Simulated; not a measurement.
# CaBr2: symmetry broken, then relaxed, part 3 of 3

Aim: for CaBr2, disturb the structure and relax it again and break the symmetry and see whether a relaxation comes back.

DFT PBE, scalar-relativistic, plane waves, PAW.

## Step 9: Changing settings: mp_grid.shift [0.5, 0.5, 0.5]

input.yaml reads:

```yaml
crystal:
  lattice:
    - [6.862187884, 0.0, 0.0]
    - [0.0, 6.862187884, 0.0]
    - [0.0, 0.0, 4.4013024729]
  atoms:
    - { symbol: Ca, position: [0.0041053211, 0.0099208577, -0.0031861129] }
    - { symbol: Ca, position: [0.5041053211, 0.5099208577, 0.4968138871] }
    - { symbol: Br, position: [0.7824209169, 0.1474481888, 0.5159305645] }
    - { symbol: Br, position: [0.7011577985, 0.7069733351, -0.0031861129] }
    - { symbol: Br, position: [0.3070528437, 0.3128683803, -0.0031861129] }
    - { symbol: Br, position: [0.2011577985, 0.8128683803, 0.4968138871] }
basis:
  ecutwfc: 420
kpoints:
  mp_grid: { grid: [4, 4, 6], shift: [0.5, 0.5, 0.5] }
hamiltonian:
  xc: pbe
scf:
  occupations: { method: gaussian, width: 0.05 }
output:
  forces: true
  eigenvalues: true
  stress: true
```

Launch:

```
dft run input.yaml --threads 1 --pin off --max-ram 2560MiB --backend cpu --events-out ev --progress --plain --runs-dir out
```

Log:

```text
Warning: RAYON_NUM_THREADS=1 ignored (pool sized by the plan → 1); use --threads N
Engine: dft, aarch64-unknown-linux-gnu
Pseudopotentials: kind: paw
Pseudopotential: Ca, paw, valence charge 10, recommended cutoff 420 eV (normal), Ca.paw
Pseudopotential: Br, paw, valence charge 7, recommended cutoff 420 eV (normal), Br.paw
Functional definition: PBE
  parameter kappa = 0.804
  parameter beta = 0.06672455060314922
  exchange = pbe_x(kappa = kappa, mu = beta*pi^2/3)
  correlation = pbe_c(beta = beta)
Crystal: 6 atoms, lattice volume = 207.256 Å³
Basis set: ecut = 420 eV, 4059 PW (Γ), exchange–correlation on 96×96×60 points (8 copies of the dense FFT grid, shifted against one another)
Bands: 30, of which v1, the nominal top of the filled ones, is band 24 counted from 1 (23 counted from 0)
Symmetry: 1 space group operations
Space group: P1 (ITA 1), of the structure as read, at distance tolerance 5.9e-5 Å
k-points: 48 of 96 (time reversal used)
Non-local potential: Ca, projectors of the file, l = 0: 3, l = 1: 2, l = 2: 2
Non-local potential: Br, projectors of the file, l = 0: 2, l = 1: 2, l = 2: 2
PAW form: soft (Blöchl's): semilocal exchange-correlation on the pseudo side does not see the compensation charge
PAW one-centre angular grid: Ca, 110 points (default); XC on 64 Gauss nodes
PAW one-centre angular grid: Br, 110 points (default); XC on 64 Gauss nodes
Initial density: superposition of atomic densities (neutral atoms: chi_scale 0, normalization atom), corrected by the library's trained network
Initial wavefunctions: pseudopotential atomic-orbital guess
Functional: x = pbe(κ = 0.804, μ = 0.2195149727645171), c = pbe(β = 0.06672455060314922)
SCF iter   1: F=—  HF=-14778.622098 eV  |F-HF|=—  |Δ(HF+E_count)|=         —  Δρ=5.68e-4  dr2=8.40e-4  ethr=1.77e-3  ⟨swp⟩=10.5  Hψ=8738  notcnv=0
preconditioner: auto → Resta (q_TF=auto, 2.138 Å⁻¹)  ε∞=3.3  [insulator: Δε(μ)=4.671 eV  Ē_g=9.543 eV  σ=0.050 eV  W_gap=1.00  n_scr=38 (ndim 8)  ℏωp=14.6 eV  f_vac=0.080  D(μ)=0.00/eV (n_scr^D=0)  ε∞_Penn≈3.3]
SCF iter   2: F=—  HF=-14778.624378 eV  |F-HF|=—  |Δ(HF+E_count)|=   2.28e-3  Δρ=3.73e-4  dr2=4.44e-4  ethr=1.75e-6  ⟨swp⟩=3.3  Hψ=3646  notcnv=0  defer=8
SCF iter   3: F=—  HF=-14778.624489 eV  |F-HF|=—  |Δ(HF+E_count)|=   1.12e-4  Δρ=1.50e-4  dr2=5.19e-5  ethr=9.25e-7  ⟨swp⟩=2.0  Hψ=1950  notcnv=0  defer=4
automatic band count: iteration 3 solves 29 bands in place of 30: the levels show a gap, and the empty bands left out lie too high to hold charge; the band table lists the bands solved (type scf.n_extra_bands for more)
SCF iter   4: F=—  HF=-14778.624526 eV  |F-HF|=—  |Δ(HF+E_count)|=   3.70e-5  Δρ=6.24e-5  dr2=1.25e-5  ethr=1.08e-7  ⟨swp⟩=2.1  Hψ=1918  notcnv=0  defer=4
SCF iter   5: F=—  HF=-14778.624541 eV  |F-HF|=—  |Δ(HF+E_count)|=   1.50e-5  Δρ=2.47e-5  dr2=2.14e-6  ethr=2.61e-8  ⟨swp⟩=2.0  Hψ=1984  notcnv=0  defer=4
SCF iter   6: F=—  HF=-14778.624542 eV  |F-HF|=—  |Δ(HF+E_count)|=   9.29e-7  Δρ=1.31e-5  dr2=7.61e-7  ethr=4.45e-9  ⟨swp⟩=2.0  Hψ=1821  notcnv=0  defer=4
SCF iter   7: F=—  HF=-14778.624542 eV  |F-HF|=—  |Δ(HF+E_count)|=   1.76e-7  Δρ=5.82e-6  dr2=1.51e-7  ethr=1.59e-9  ⟨swp⟩=2.1  Hψ=1777  notcnv=0  defer=4
SCF iter   8: F=-14778.624542 eV  HF=-14778.624542 eV  |F-HF|=2.69e-9  |Δ(HF+E_count)|=   5.19e-8  Δρ=8.88e-7  dr2=4.33e-9  ethr=2.08e-10  ⟨swp⟩=8.2  Hψ=5904  notcnv=0
SCF 1 converged in 8 iterations: F = -14778.624542 eV  dr2 = 4.33e-9
SCF converged after 8 iterations
Free energy (F): -14778.624542 eV
Harris-Foulkes:  -14778.624542 eV  (|F-HF|=2.69e-9)
Internal energy: -14778.624542 eV  (E = F + TS)
E sigma→0 (E₀):  -14778.624542 eV
Fermi energy:    4.104347 eV
--- Per-component energies (eV) ---
  E_band       = -448.448779
  E_kinetic    = 1090.010124
  E_local      = -2863.795221  (includes V_loc(G=0)·N_el)
  E_nonlocal   = 407.939973
  E_hartree    = 925.777389
  E_xc         = -1334.573802
  E_vxc        = -759.099679  (∫ρ·V_xc dr)
  E_paw        = -10702.856173  (= ΣΔE_a)
  E_vpaw       = -175.059903  (= ΣTr[D̂ρ^β])
  E_aug_tail   = -0.000012  (compensation charges beyond the density's cutoff)
  E_ewald      = -2301.126819
  E_smearing   = -0.000000  (= −TS)
  E_closure    = 0.000000  (closes the sum)
  Σ components = -14778.624542   (vs F -14778.624542, Δ=0.00e0)
--- Forces (eV/Å), atoms counted from 1 ---
  atom   1  Ca     0.19301610    -0.16823593     0.22177362
  atom   2  Ca     0.09354714    -0.04924234     0.00871029
  atom   3  Br    -0.30564437     0.62495127    -0.28970612
  atom   4  Br    -0.05603338    -0.30593269     0.03199961
  atom   5  Br    -0.05403660     0.01588884     0.01682819
  atom   6  Br     0.12916853    -0.11741995     0.01039728
  max |Σ_I F_I| component: 1.74e-5 eV/Å
--- Stress (GPa, compression-positive) ---
        0.198740       0.022561       0.241251
        0.022561       0.151170      -0.191507
        0.241251      -0.191507       0.408689
  P = ⅓ Tr σ = 0.2529 GPa (2.529 kbar)
--- Band table (eV; the first three rows and the last of 48) ---
  k-point 0: bands = ["-37.6929", "-37.4176", "-18.7035", "-18.6948", "-18.6755", "-18.4538", "-18.4437", "-18.4166", "-11.3822", "-11.1294", "-11.0161", "-10.9709", "-0.9417", "-0.1321", "0.1433", "0.3980", "0.4423", "0.5217", "0.6224", "0.7244", "1.1324", "1.4552", "1.5547", "1.7666", "6.4707", "6.6833", "6.8598", "7.1243", "7.2604"]
  k-point 1: bands = ["-37.6924", "-37.4171", "-18.6998", "-18.6955", "-18.6908", "-18.4492", "-18.4443", "-18.4356", "-11.2874", "-11.1093", "-11.0193", "-10.9888", "-0.7347", "-0.0808", "0.0553", "0.2071", "0.3146", "0.3965", "0.5866", "0.7691", "0.7888", "1.3468", "1.3924", "1.6257", "6.8882", "6.9593", "7.0493", "7.2161", "7.2690"]
  k-point 2: bands = ["-37.6918", "-37.4165", "-18.7153", "-18.6972", "-18.6857", "-18.4648", "-18.4464", "-18.4327", "-11.1740", "-11.0909", "-11.0387", "-11.0065", "-0.4917", "-0.1995", "-0.1178", "-0.0078", "0.1961", "0.3261", "0.6682", "0.7950", "0.9330", "1.1389", "1.2038", "1.3383", "6.8861", "7.1103", "7.2402", "7.3924", "7.5645"]
  k-point 47: bands = ["-37.6929", "-37.4176", "-18.7035", "-18.6946", "-18.6755", "-18.4540", "-18.4438", "-18.4166", "-11.3156", "-11.1856", "-11.0391", "-10.9631", "-0.7218", "-0.3834", "0.2601", "0.4230", "0.5286", "0.5722", "0.7320", "0.8273", "0.9556", "1.1541", "1.4956", "1.6228", "6.6265", "6.8675", "7.1743", "7.2715", "7.3668"]
```

Wall time 31 s (1 thread of Arm Neoverse V1, shared host); peak memory 0.48 GiB.

| run | ending | energy change | pressure (GPa) | gap (eV) | force (eV/Å) | cycles | time |
| --- | --- | --- | --- | --- | --- | --- | --- |
| step 8 | converged | 0 | 0.3 | 4.46 | 0.75 | 8 | 33 s |
| variant | converged | 0.0 meV/atom | 0.3 | 4.67 | 0.75 | 8 | 31 s |

Changing the k-point mesh moves the energy by 0.0 meV/atom, and the gap on the mesh goes from 4.46 to 4.67 eV. Sampling errors of the energy have no fixed sign. A gap read on a mesh depends on which points the mesh holds, and a coarse mesh shifts the density too.

## Step 10: Relaxing from there

input.yaml reads:

```yaml
crystal:
  lattice:
    - [6.862187884, 0.0, 0.0]
    - [0.0, 6.862187884, 0.0]
    - [0.0, 0.0, 4.4013024729]
  atoms:
    - { symbol: Ca, position: [0.0041053211, 0.0099208577, -0.0031861129] }
    - { symbol: Ca, position: [0.5041053211, 0.5099208577, 0.4968138871] }
    - { symbol: Br, position: [0.7824209169, 0.1474481888, 0.5159305645] }
    - { symbol: Br, position: [0.7011577985, 0.7069733351, -0.0031861129] }
    - { symbol: Br, position: [0.3070528437, 0.3128683803, -0.0031861129] }
    - { symbol: Br, position: [0.2011577985, 0.8128683803, 0.4968138871] }
basis:
  ecutwfc: 420
kpoints:
  mp_grid: { grid: [4, 4, 6] }
hamiltonian:
  xc: pbe
scf:
  occupations: { method: gaussian, width: 0.05 }
output:
  forces: true
  stress: true
  eigenvalues: true
  write_density: true
  write_potential: true
  elf: true
  volumetric_format: npy
relax:
  adjacent_minimum: "off"
  f_tol: 0.01
  max_steps: 80
```

Launch:

```
dft run input.yaml --threads 1 --pin off --max-ram 2560MiB --backend cpu --events-out ev --progress --plain --runs-dir out
```

Log, shortened:

```text
Warning: output.stress: scf.convergence.dr2_threshold = 1e-7 eV (the SCF's general default) is looser than the 6e-10 eV advised for a printed stress (1e-10 eV for each atom of the cell: 6). What an SCF threshold leaves in a stress goes as its square root, and in the free energy as the [...]
Warning: RAYON_NUM_THREADS=1 ignored (pool sized by the plan → 1); use --threads N
[...]
[... 3 set-up lines as earlier in the session ...]
[...]
  F+E_penalty+E_count = -14778.73821012 eV   max|allowed force component| = 2.333e-3 eV/Å
  atoms:
    - { symbol: Ca, position: [8.069487408292131e-5, 6.901322183619271e-5, 0.00014091897113566545] }
    - { symbol: Ca, position: [0.5001336052099414, 0.5000047087784931, 0.5000050978060573] }
    - { symbol: Br, position: [0.7926944746694458, 0.18657028083716024, 0.4999540658734612] }
    - { symbol: Br, position: [0.7072198297479096, 0.6866681849654712, -6.005161458408684e-5] }
    - { symbol: Br, position: [0.29276373256053734, 0.3134259486966774, -8.650279256935794e-5] }
    - { symbol: Br, position: [0.20710766273808284, 0.8132618634003617, 0.5000464717564991] }
```

It took 2.9 min on 1 thread of Arm Neoverse V1, shared host; peak memory 0.52 GiB.

Step by step:

| step | energy from step 1 (eV/cell) | largest force component (eV/Å) |
| --- | --- | --- |
| 1 | 0.0000 | 0.6250 |
| 2 | -0.1002 | 0.1128 |
| 3 | -0.1136 | 0.0096 |
| 4 | -0.1136 | 0.0098 |
| 5 | -0.1137 | 0.0023 |

Step 1 is the start.

Density in a lattice plane of the grid's cell (edges 6.86 and 6.86 Å, at 0.000 of the third edge), which holds Ca and Br.

Ten even steps from ' ' (0.01 e/Å³) to '@' (6.91 e/Å³):
```
##**::                                      ::**
::::                                        ..::
                                                
                                ........        
                              ..........        
                            ....      ....      
                            ......  ......      
                              ..........        
                                  ..            
                                                
              ..                                
          ..........                            
        ......  ......                          
        ....      ....                          
          ..........                            
          ........                              
                                                
::::..                                        ::
##**--                                      ::**
@@%%==..                                  ..==%%
```
Columns run along the first of these edges and rows up along the second, over one cell in 24 and 20 even steps from the bottom left corner. Atoms in the plane (fractional): Ca at (0.00, 0.00), Br at (0.71, 0.69), Br at (0.29, 0.31).

ELF in the same plane.

Ten even steps from '0' (0.00) to '9' (0.89):
```
999610000000001222101699
987200000000135677631268
431000000000368999985112
000000000001589999999610
000000000003799952599962
000000000003799600079973
000000000002689710289974
000000000001479987899873
000123444210157999999741
001468888641014688886410
014799999975101244432100
037899878997410000000000
047998201798620000000000
037997000699730000000000
026999525999730000000000
001699999998510000000000
421158999986300000000013
986213677653100000000278
999610122210000000001699
899710000000000000001799
```
Columns run along the first of these edges and rows up along the second, over one cell in 24 and 20 even steps from the bottom left corner. Atoms in the plane (fractional): Ca at (0.00, 0.00), Br at (0.71, 0.69), Br at (0.29, 0.31).

Both are smooth fields of the valence electrons: close to the nuclei they are not physical.

The highest ELF values outside the cores: 0.90 in the shell around Br, 0.9 Å from Br.

## Step 11: Outcome

This closing draws on all 3 parts. Changes of volume or cell count from the first structure of part 1.

| quantity | value |
| --- | --- |
| cost of the disturbance (symmetry broken, then relaxed, step 4) | 26.7 meV/atom |
| end of the relaxation, from the reference (symmetry broken, then relaxed, step 4) | -0.6 meV/atom |
| final space group (symmetry broken, then relaxed, step 4) | Pnnm (tolerance 0.05 Å; reference P4_2/mnm) |
| volume change (symmetry broken, then relaxed, step 4) | -1.10 % |
| cost of the disturbance (symmetry broken, then relaxed, step 7) | 19.0 meV/atom |
| end of the relaxation, from the reference (symmetry broken, then relaxed, step 7) | +0.0 meV/atom |
| final space group (symmetry broken, then relaxed, step 7) | Pnnm (tolerance 0.05 Å; reference P4_2/mnm) |
| step 3, run with mixing.algorithm broyden, mixing.beta 0.5 (against step 2) | 0.0 meV/atom |
| step 9, run with mp_grid.shift [0.5, 0.5, 0.5] (against step 8) | 0.0 meV/atom; the gap on the mesh goes from 4.46 to 4.67 eV |

What this shows: Symmetry broken, then relaxed, step 4: it ends within 1.5 meV/atom of the reference, but with atoms at other places. Symmetry broken, then relaxed, step 7: it ends within 1.5 meV/atom of the reference, but with atoms at other places.
